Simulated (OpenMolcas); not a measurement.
# Pt³⁺ among point charges: CASSCF and CASPT2 levels and susceptibility, part 2 of 2

Aim: the splitting of the states of Pt³⁺ in the field of 4 point charges, its lowest levels with spin-orbit coupling and its magnetic susceptibility.

OpenMolcas 26.06; ANO-RCC-VTZP, DKH2, active space 7 electrons in 5 orbitals (5d), orbitals: per spin and parity. Surroundings: 4 point charges of -2 e arranged as a tetrahedron (Td), 2.18 Å from the ion.

## 6. CASPT2: IPEA 0.25, imaginary shift 0.1 (closed shells correlated: 4f 5s 5p)

a.inp

```
>>> COPY JOB001 $Project.JobIph
&CASPT2
Multistate=10 1 2 3 4 5 6 7 8 9 10
NoMult
Frozen=23
IPEA=0.25
Imaginary=0.1
MaxIter=60
WThr=0.0 0.3 0.05
PrWF=0.5
NoMix
>>> COPY JOB002 $Project.JobIph
&CASPT2
Multistate=40 1 2 3 4 5 6 7 8 9 10 11 12 13 14 15 16 17 18 19 20 21 22
23 24 25 26 27 28 29 30 31 32 33 34 35 36 37 38 39 40
NoMult
Frozen=23
IPEA=0.25
Imaginary=0.1
MaxIter=60
WThr=0.0 0.3 0.05
PrWF=0.5
NoMix
```

Standard output:

```text
Orbital specifications:
      -----------------------

      Symmetry species                           1
                                                 a
      Frozen orbitals                           23
      Inactive orbitals                         11
      Active orbitals                            5
      Secondary orbitals                        45
      Deleted orbitals                           0
      Number of basis functions                 84
Type of calculation                        SS-CASPT2
      Fock operator                              state-specific
      IPEA shift                                 0.25
      Real shift                                 0.00
      Imaginary shift                            0.10
      The input orbitals will be transformed to quasi-canonical
Reference energy:      -18399.8140710733
      E2 (Non-variational):      -0.5850156036
      Shift correction:          -0.0001538808
      E2 (Variational):          -0.5851694844
      Total energy:          -18400.3992405577
      Residual norm:              0.0000000414
      Reference weight:           0.92525
      Contributions to the CASPT2 correlation energy
      Active & Virtual Only:         -0.1392978412
      One Inactive Excited:          -0.2242837703
      Two Inactive Excited:          -0.2214339920
Reference energy:      -18399.8031970622
      E2 (Non-variational):      -0.5853095155
      Shift correction:          -0.0001574515
      E2 (Variational):          -0.5854669670
      Total energy:          -18400.3886640292
      Residual norm:              0.0000000471
      Reference weight:           0.92500
      Contributions to the CASPT2 correlation energy
      Active & Virtual Only:         -0.1395798062
      One Inactive Excited:          -0.2242771677
      Two Inactive Excited:          -0.2214525416
::    CASPT2 Root  1     Total energy: -18400.39924056
::    CASPT2 Root  2     Total energy: -18400.38866403
::    CASPT2 Root  3     Total energy: -18400.38859213
::    CASPT2 Root  4     Total energy: -18400.38866343
::    CASPT2 Root  5     Total energy: -18400.38188837
::    CASPT2 Root  6     Total energy: -18400.38190250
::    CASPT2 Root  7     Total energy: -18400.38187565
::    CASPT2 Root  8     Total energy: -18400.34316874
::    CASPT2 Root  9     Total energy: -18400.34333098
::    CASPT2 Root 10     Total energy: -18400.34342063
Orbital specifications:
      -----------------------

      Symmetry species                           1
                                                 a
      Frozen orbitals                           23
      Inactive orbitals                         11
      Active orbitals                            5
      Secondary orbitals                        45
      Deleted orbitals                           0
      Number of basis functions                 84
Type of calculation                        SS-CASPT2
      Fock operator                              state-specific
      IPEA shift                                 0.25
      Real shift                                 0.00
      Imaginary shift                            0.10
      The input orbitals will be transformed to quasi-canonical
Reference energy:      -18399.7394820920
      E2 (Non-variational):      -0.5944417322
      Shift correction:          -0.0001741929
      E2 (Variational):          -0.5946159252
      Total energy:          -18400.3340980172
      Residual norm:              0.0000008156
      Reference weight:           0.92225
      Contributions to the CASPT2 correlation energy
      Active & Virtual Only:         -0.1472264822
      One Inactive Excited:          -0.2241741666
      Two Inactive Excited:          -0.2230410834
Reference energy:      -18399.7394820920
      E2 (Non-variational):      -0.5947753029
      Shift correction:          -0.0001785191
      E2 (Variational):          -0.5949538220
      Total energy:          -18400.3344359140
      Residual norm:              0.0000008167
      Reference weight:           0.92199
      Contributions to the CASPT2 correlation energy
      Active & Virtual Only:         -0.1473451299
      One Inactive Excited:          -0.2243902402
      Two Inactive Excited:          -0.2230399328
::    CASPT2 Root  1     Total energy: -18400.33409802
::    CASPT2 Root  2     Total energy: -18400.33443591
::    CASPT2 Root  3     Total energy: -18400.33321671
::    CASPT2 Root  4     Total energy: -18400.33317664
::    CASPT2 Root  5     Total energy: -18400.33321143
::    CASPT2 Root  6     Total energy: -18400.33203641
::    CASPT2 Root  7     Total energy: -18400.32872485
::    CASPT2 Root  8     Total energy: -18400.32869794
::    CASPT2 Root  9     Total energy: -18400.32876301
::    CASPT2 Root 10     Total energy: -18400.31666809
::    CASPT2 Root 11     Total energy: -18400.31678551
::    CASPT2 Root 12     Total energy: -18400.31692140
::    CASPT2 Root 13     Total energy: -18400.31390570
::    CASPT2 Root 14     Total energy: -18400.31394567
::    CASPT2 Root 15     Total energy: -18400.31378389
::    CASPT2 Root 16     Total energy: -18400.31066110
::    CASPT2 Root 17     Total energy: -18400.31044446
::    CASPT2 Root 18     Total energy: -18400.30989322
::    CASPT2 Root 19     Total energy: -18400.30972298
::    CASPT2 Root 20     Total energy: -18400.30972785
::    CASPT2 Root 21     Total energy: -18400.30565615
::    CASPT2 Root 22     Total energy: -18400.30575611
::    CASPT2 Root 23     Total energy: -18400.30565614
::    CASPT2 Root 24     Total energy: -18400.30275083
::    CASPT2 Root 25     Total energy: -18400.30270703
::    CASPT2 Root 26     Total energy: -18400.30264214
::    CASPT2 Root 27     Total energy: -18400.29471419
::    CASPT2 Root 28     Total energy: -18400.29500573
::    CASPT2 Root 29     Total energy: -18400.26973737
::    CASPT2 Root 30     Total energy: -18400.26793541
```

Time for this run: 34 s (1 thread, shared host).

SS-CASPT2: lowest energy less the reference's lowest, -0.5852 hartree; reference weights 0.915 to 0.925.

States without spin-orbit coupling:

```csv
state,degeneracy,E (cm-1),free-ion L (%)
4A2,1,0,F (100)
4T2,3,2327,F (100)
4T1,3,3808,F (99)
4T1,3,12276,P (99)
2E,2,14260,G (86)
2T1,3,14494,G (86)
2A1,1,14750,G (100)
2T2,3,15476,G (97)
2T1,3,18095,H (57)
2T2,3,18735,H (86)
2E,2,19465,H (70)
2T1,3,19634,H (51)
2T1,3,20532,H (81)
2T2,3,21188,D (83)
2E,2,22909,D (67)
2A2,1,28423,F (100)
2T2,3,28810,F (99)
2T1,3,29254,F (99)
2E,2,45979,D (100)
2T2,3,46314,D (99)
```

With spin-orbit coupling:

```json
{"E (cm-1)": "0", "Degeneracy": "4", "Label": "Γ8", "2S+1": "4", "g": ""}
{"E (cm-1)": "1120", "Degeneracy": "4", "Label": "Γ8", "2S+1": "4", "g": ""}
{"E (cm-1)": "1480", "Degeneracy": "2", "Label": "Γ6", "2S+1": "4", "g": "4.58 4.58 4.58"}
{"E (cm-1)": "9980", "Degeneracy": "4", "Label": "Γ8", "2S+1": "4", "g": ""}
{"E (cm-1)": "10470", "Degeneracy": "2", "Label": "Γ6", "2S+1": "4", "g": "2.73 2.73 2.73"}
{"E (cm-1)": "10630", "Degeneracy": "2", "Label": "Γ7", "2S+1": "4", "g": "3.87 3.87 3.87"}
{"E (cm-1)": "11590", "Degeneracy": "4", "Label": "Γ8", "2S+1": "4", "g": ""}
{"E (cm-1)": "11840", "Degeneracy": "2", "Label": "Γ7", "2S+1": "4", "g": "2.09 2.09 2.09"}
{"E (cm-1)": "12050", "Degeneracy": "4", "Label": "Γ8", "2S+1": "4", "g": ""}
{"E (cm-1)": "17180", "Degeneracy": "4", "Label": "Γ8", "2S+1": "4", "g": ""}
{"E (cm-1)": "17430", "Degeneracy": "4", "Label": "Γ8", "2S+1": "4", "g": ""}
{"E (cm-1)": "18350", "Degeneracy": "2", "Label": "Γ7", "2S+1": "4", "g": "2.45 2.45 2.45"}
{"E (cm-1)": "18720", "Degeneracy": "2", "Label": "Γ6", "2S+1": "2", "g": "3.88 3.88 3.88"}
{"E (cm-1)": "19110", "Degeneracy": "4", "Label": "Γ8", "2S+1": "2", "g": ""}
{"E (cm-1)": "20230", "Degeneracy": "4", "Label": "Γ8", "2S+1": "2", "g": ""}
{"E (cm-1)": "21430", "Degeneracy": "2", "Label": "Γ6", "2S+1": "4", "g": "2.13 2.13 2.13"}
{"E (cm-1)": "25000", "Degeneracy": "4", "Label": "Γ8", "2S+1": "2", "g": ""}
{"E (cm-1)": "25430", "Degeneracy": "2", "Label": "Γ7", "2S+1": "2", "g": "3.82 3.82 3.82"}
{"E (cm-1)": "25750", "Degeneracy": "2", "Label": "Γ6", "2S+1": "2", "g": "3.08 3.08 3.08"}
{"E (cm-1)": "26070", "Degeneracy": "4", "Label": "Γ8", "2S+1": "2", "g": ""}
{"E (cm-1)": "26440", "Degeneracy": "4", "Label": "Γ8", "2S+1": "2", "g": ""}
{"E (cm-1)": "26530", "Degeneracy": "2", "Label": "Γ7", "2S+1": "2", "g": "2.50 2.50 2.50"}
{"E (cm-1)": "26950", "Degeneracy": "2", "Label": "Γ6", "2S+1": "2", "g": "2.86 2.86 2.86"}
{"E (cm-1)": "30100", "Degeneracy": "4", "Label": "Γ8", "2S+1": "4", "g": ""}
```

Powder χT (cm³ K/mol): 3.93 at 2 K, 3.94 at 5 K, 3.95 at 10 K, 3.96 at 20 K, 4.01 at 50 K, 4.09 at 100 K, 4.17 at 150 K, 4.24 at 200 K, 4.32 at 250 K, 4.39 at 300 K.

A ligand-field fit to the states below 45000 cm-1 gives 10Dq = -2293 cm-1, B = 656 cm-1 and C = 3522 cm-1 (C/B = 5.37), with a deviation of 260 cm-1.

## 7. The methods side by side

A. CASSCF
B. SS-CASPT2, IPEA 0.25, imaginary shift 0.1 (closed shells correlated: 4f 5s 5p)

```csv
method,ground state,first state of that spin (cm-1),first gap with spin-orbit (cm-1),χT at 300 K
A,4A2,4T2 2387,1295.0,4.38
B,4A2,4T2 2327,1121.8,4.39
```

## 8. Outcome

This closing draws on all 2 parts.

```
                                            quantity                                                                           value
                                              method  SS-CASPT2, IPEA 0.25, imaginary shift 0.1 (closed shells correlated: 4f 5s 5p)
                              spin-free ground state                                                 4A2, 1-fold in its orbital part
first state of the same spin within the active space                                                                4T2 at 2330 cm⁻¹
                                        lowest level                                                                       4-fold Γ8
                                          next level                                                                     1121.8 cm⁻¹
                                         χT at 300 K                                                                  4.39 cm³ K/mol
                           effective moment at 300 K                                                                         5.93 μB
```

Cost by method:

```csv
method,time of its own steps,time with the reference
A. CASSCF,17 s,17 s
"B. SS-CASPT2, IPEA 0.25, imaginary shift 0.1, +4f 5s 5p",34 s,50 s
```

Times are of one thread on a shared host.

What this shows: The spin-free ground state (4A2) comes to 100 % from free-ion F terms and keeps the highest spin of the shell. χT at 300 K is 4.39, against 1.88 cm³ K/mol for the spin alone, so orbital moment adds to it. A ligand-field fit to the states below 45000 cm-1 gives 10Dq = -2293 cm-1, B = 656 cm-1 and C = 3522 cm-1 (C/B = 5.37), with a deviation of 260 cm-1. CASPT2 does not keep the components of a term degenerate, and the means are used. The field of point charges can differ much from that of real complexes. This is an electrostatic model: the charges have no orbitals.

Time and hardware: of two timed runs behind this, the shorter took 17 s of wall time and the longer 34 s, on one thread (processor not recorded). Launch command: `OMP_NUM_THREADS=1 MOLCAS_MEM=1689 MOLCAS_PROJECT=a pymolcas a.inp > a.log`.
